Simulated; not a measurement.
# SrMg (P3m1): single point with RPBE

Aim: the single point of SrMg with RPBE.

Everything below comes from runs of the program. Logs are shortened: lines on timing, memory, paths and dates and some standing lists are left out, and cuts for length are marked.

## Step 1: The structure

Symmetry: P3m1, No. 156, trigonal system. Conventional cell: a = 4.173 Å, b = 4.173 Å, c = 16.009 Å, α = 90.00°, β = 90.00°, γ = 120.00°. Sr (site symmetry 3m) is surrounded by 3 Mg at 3.59 Å. Around Sr (site symmetry 3m) lie 3 Mg at 3.60 Å. Sr (site symmetry 3m) has 6 Mg at 3.57 to 3.61 Å as nearest neighbours. Mg (site symmetry 3m) is surrounded by 6 Sr at 3.59 to 3.61 Å. Mg (site symmetry 3m) is surrounded by 3 Mg at 3.07 Å. Mg (site symmetry 3m) is surrounded by 3 Mg at 3.07 Å.

The cell comes from a database or a generator and needn't be the stable form of this composition.

## Step 2: Single point, RPBE

Contents of input.yaml:

```yaml
crystal:
  lattice:
    - [4.1727818125, 0.0, 0.0]
    - [-2.0863909063, 3.6137350541, 0.0]
    - [0.0, 0.0, 16.008788]
  atoms:
    - { symbol: Sr, position: [0.0, 0.0, 0.317265] }
    - { symbol: Sr, position: [0.6666666667, 0.3333333333, 0.532245] }
    - { symbol: Sr, position: [0.0, 0.0, 0.982611] }
    - { symbol: Mg, position: [0.6666666667, 0.3333333333, 0.150868] }
    - { symbol: Mg, position: [0.0, 0.0, 0.699301] }
    - { symbol: Mg, position: [0.6666666667, 0.3333333333, 0.817711] }
hamiltonian:
  xc: rpbe
  pseudopotentials: { kind: paw }
kpoints:
  mp_grid: { grid: [7, 7, 2] }
scf:
  occupations: { method: gaussian, width: 0.02 }
output:
  forces: true
  stress: true
  eigenvalues: true
```

Potentials or basis: built-in PAW.

Run with:

```console
> dft run input.yaml --threads 2 --pin off --max-ram 5632MiB --backend cpu --events-out ev --progress --plain --runs-dir out
```

Log:

```text
Warning: RAYON_NUM_THREADS=2 ignored (pool sized by the plan → 2); use --threads N
Engine: dft, x86_64-unknown-linux-gnu
Pseudopotentials: kind: paw
Pseudopotential: Sr, paw, valence charge 10, recommended cutoff 420 eV (normal), Sr.paw
Pseudopotential: Mg, paw, valence charge 10, recommended cutoff 420 eV (normal), Mg.paw
Functional definition: RPBE
  parameter kappa = 0.804
  parameter beta = 0.06672455060314922
  exchange = rpbe_x(kappa = kappa, mu = beta*pi^2/3)
  correlation = pbe_c(beta = beta)
Crystal: 6 atoms, lattice volume = 241.402 Å³
Basis set: ecut = 420 eV, 4679 PW (Γ), exchange–correlation on 60×60×216 points (8 copies of the dense FFT grid, shifted against one another)
Bands: 36, of which v1, the nominal top of the filled ones, is band 30 counted from 1 (29 counted from 0)
Symmetry: 6 space group operations
Space group: P3m1 (ITA 156), of the structure as read, at distance tolerance 6.2e-5 Å
k-points: 16 of 98 (time reversal used)
Non-local potential: Sr, projectors of the file, l = 0: 3, l = 1: 2, l = 2: 2
Non-local potential: Mg, projectors of the file, l = 0: 3, l = 1: 2, l = 2: 1
PAW form: soft (Blöchl's): semilocal exchange-correlation on the pseudo side does not see the compensation charge
PAW frozen core: Sr, regenerated for the run's functional, and the local potential with it (the file was generated under x = pbe(κ = 0.804, μ = 0.2195149727645171), c = pbe(β = 0.06672455060314922))
PAW frozen core: Mg, regenerated for the run's functional, and the local potential with it (the file was generated under x = pbe(κ = 0.804, μ = 0.2195149727645171), c = pbe(β = 0.06672455060314922))
PAW one-centre angular grid: Sr, 110 points (default); XC on 64 Gauss nodes
PAW one-centre angular grid: Mg, 110 points (default); XC on 64 Gauss nodes
Initial density: superposition of atomic densities (neutral atoms: chi_scale 0, normalization atom), corrected by the library's trained network
Initial wavefunctions: pseudopotential atomic-orbital guess
Functional: x = rpbe, c = pbe(β = 0.06672455060314922)
SCF iter   1: F=—  HF=-16432.074634 eV  |F-HF|=—  |Δ(HF+E_count)|=         —  Δρ=3.02e-3  dr2=6.38e-1  ethr=1.77e-3  ⟨swp⟩=11.8  Hψ=3201  notcnv=0
preconditioner: auto → Kerker (q_TF=auto, 2.163 Å⁻¹)  [metal: Δε(μ)=0.019 eV  Ē_g=2.721 eV  σ=0.020 eV  W_gap=0.47  n_scr=52 (ndim 8)  ℏωp=8.3 eV  f_vac=0.000  D(μ)=5.63/eV (n_scr^D=40)]
SCF iter   2: F=—  HF=-16432.062190 eV  |F-HF|=—  |Δ(HF+E_count)|=   1.24e-2  Δρ=1.73e-3  dr2=2.13e-1  ethr=1.06e-3  ⟨swp⟩=1.1  Hψ=706  notcnv=0  defer=1
SCF iter   3: F=—  HF=-16432.054307 eV  |F-HF|=—  |Δ(HF+E_count)|=   7.88e-3  Δρ=6.42e-4  dr2=8.38e-3  ethr=3.55e-4  ⟨swp⟩=1.4  Hψ=566  notcnv=0  defer=1
SCF iter   4: F=—  HF=-16432.053904 eV  |F-HF|=—  |Δ(HF+E_count)|=   4.03e-4  Δρ=2.33e-4  dr2=2.99e-4  ethr=1.40e-5  ⟨swp⟩=2.4  Hψ=891  notcnv=0  defer=20
SCF iter   5: F=—  HF=-16432.053889 eV  |F-HF|=—  |Δ(HF+E_count)|=   1.58e-5  Δρ=6.53e-5  dr2=2.91e-5  ethr=4.99e-7  ⟨swp⟩=2.0  Hψ=779  notcnv=0  defer=20
SCF iter   6: F=—  HF=-16432.053636 eV  |F-HF|=—  |Δ(HF+E_count)|=   2.53e-4  Δρ=1.84e-5  dr2=1.87e-6  ethr=4.84e-8  ⟨swp⟩=1.8  Hψ=668  notcnv=0  defer=20
SCF iter   7: F=—  HF=-16432.053636 eV  |F-HF|=—  |Δ(HF+E_count)|=   3.75e-8  Δρ=5.76e-6  dr2=1.95e-7  ethr=3.12e-9  ⟨swp⟩=2.2  Hψ=1018  notcnv=0  defer=20
SCF iter   8: F=-16432.053636 eV  HF=-16432.053636 eV  |F-HF|=1.90e-8  |Δ(HF+E_count)|=   2.33e-8  Δρ=2.56e-6  dr2=2.28e-8  ethr=1.67e-10  ⟨swp⟩=12.1  Hψ=2870  notcnv=0
SCF 1 converged in 8 iterations: F = -16432.053636 eV  dr2 = 2.28e-8
SCF converged after 8 iterations
Free energy (F): -16432.053636 eV
Harris-Foulkes:  -16432.053636 eV  (|F-HF|=1.90e-8)
Internal energy: -16432.052071 eV  (E = F + TS)
E sigma→0 (E₀):  -16432.052853 eV
Entropy (-TS):   -0.001565 eV (-0.261 meV/atom)
Fermi energy:    4.899798 eV
--- Per-component energies (eV) ---
  E_band       = -1503.506893
  E_kinetic    = 949.222595
  E_local      = -7908.089991  (includes V_loc(G=0)·N_el)
  E_nonlocal   = 893.228103
  E_hartree    = 2676.792271
  E_xc         = -600.078691
  E_vxc        = -586.763996  (∫ρ·V_xc dr)
  E_paw        = -8988.888648  (= ΣΔE_a)
  E_vpaw       = -204.685955  (= ΣTr[D̂ρ^β])
  E_aug_tail   = -0.000017  (compensation charges beyond the density's cutoff)
  E_ewald      = -3453.960427
  E_core_change = -0.277265  (= ΣΔE_core)
  E_smearing   = -0.001565  (= −TS)
  E_closure    = 0.000000  (closes the sum)
  Σ components = -16432.053636   (vs F -16432.053636, Δ=0.00e0)
--- Forces (eV/Å), atoms counted from 1 ---
  atom   1  Sr     0.00000000     0.00000000    -0.00772101
  atom   2  Sr    -0.00000000    -0.00000000     0.10100365
  atom   3  Sr     0.00000000     0.00000000    -0.02916760
  atom   4  Mg     0.00000000     0.00000000    -0.02089578
  atom   5  Mg    -0.00000000    -0.00000000    -0.02660384
  atom   6  Mg     0.00000000     0.00000000    -0.01661210
  max |Σ_I F_I| component: 3.31e-6 eV/Å
--- Stress (GPa, compression-positive) ---
        0.615555      -0.000000       0.000000
       -0.000000       0.615555      -0.000000
        0.000000      -0.000000       1.673874
  P = ⅓ Tr σ = 0.9683 GPa (9.683 kbar)
--- Band table (eV; the first three rows and the last of 16) ---
  k-point 0: bands = ["-71.5956", "-71.3785", "-71.3734", "-38.1748", "-38.1748", "-38.1530", "-37.9555", "-37.9555", "-37.9479", "-37.9443", "-37.9443", "-37.9356", "-31.4476", "-31.3898", "-31.2769", "-13.5003", "-13.3636", "-13.3580", "-13.3580", "-13.3037", "-13.3037", "-13.3020", "-13.1951", "-13.1951", "-0.0247", "0.6924", "1.5181", "2.9375", "3.0366", "4.9128", "5.6895", "7.0838", "7.3641", "7.3902", "7.3902", "7.5529"]
  k-point 1: bands = ["-71.5956", "-71.3785", "-71.3734", "-38.1748", "-38.1748", "-38.1530", "-37.9555", "-37.9555", "-37.9479", "-37.9443", "-37.9443", "-37.9356", "-31.4476", "-31.3898", "-31.2769", "-13.5003", "-13.3636", "-13.3580", "-13.3580", "-13.3037", "-13.3037", "-13.3020", "-13.1951", "-13.1951", "-0.0068", "0.6047", "1.9125", "2.1282", "3.9095", "4.2882", "6.2278", "6.5429", "7.3894", "7.3894", "7.5525", "7.5525"]
  k-point 2: bands = ["-71.5956", "-71.3785", "-71.3734", "-38.1750", "-38.1749", "-38.1530", "-37.9558", "-37.9557", "-37.9491", "-37.9441", "-37.9430", "-37.9357", "-31.4451", "-31.3875", "-31.2745", "-13.4919", "-13.3995", "-13.3669", "-13.3586", "-13.3377", "-13.3119", "-13.2962", "-13.2322", "-13.2037", "0.2154", "0.9292", "1.8072", "3.1959", "3.2526", "5.1363", "5.6342", "6.7877", "6.9481", "7.0000", "7.0952", "7.2803"]
  k-point 15: bands = ["-71.5956", "-71.3782", "-71.3736", "-38.1754", "-38.1752", "-38.1529", "-37.9574", "-37.9567", "-37.9521", "-37.9434", "-37.9384", "-37.9370", "-31.4334", "-31.3763", "-31.2629", "-13.5155", "-13.4790", "-13.4650", "-13.4244", "-13.3963", "-13.3556", "-13.3501", "-13.3001", "-13.2686", "2.6471", "3.1517", "3.8407", "4.3608", "4.5512", "4.5913", "4.7656", "5.0582", "5.1652", "5.3614", "5.5528", "5.8519"]
```

It took 5 s on 2 threads of Intel Xeon Platinum 8175M at 2.50GHz (Skylake/Cascade Lake), shared host; peak memory 0.48 GiB.

What came out:

```yaml
Free_energy: -16432.0536 eV
Pressure: 1.0 GPa
Largest_force: 0.101 eV/Å
Band_gap_on_the_k_mesh: none (metal or under the smearing width)
```

Forces on the atoms (eV/Å):
```
Sr   0.000  0.000 -0.008
Sr   0.000  0.000  0.101
Sr   0.000  0.000 -0.029
Mg   0.000  0.000 -0.021
Mg   0.000  0.000 -0.027
Mg   0.000  0.000 -0.017
```

Caveat: the PAW data sets come from PBE, with cores solved anew for the run's functional, which leaves a small shift of forces and pressure.
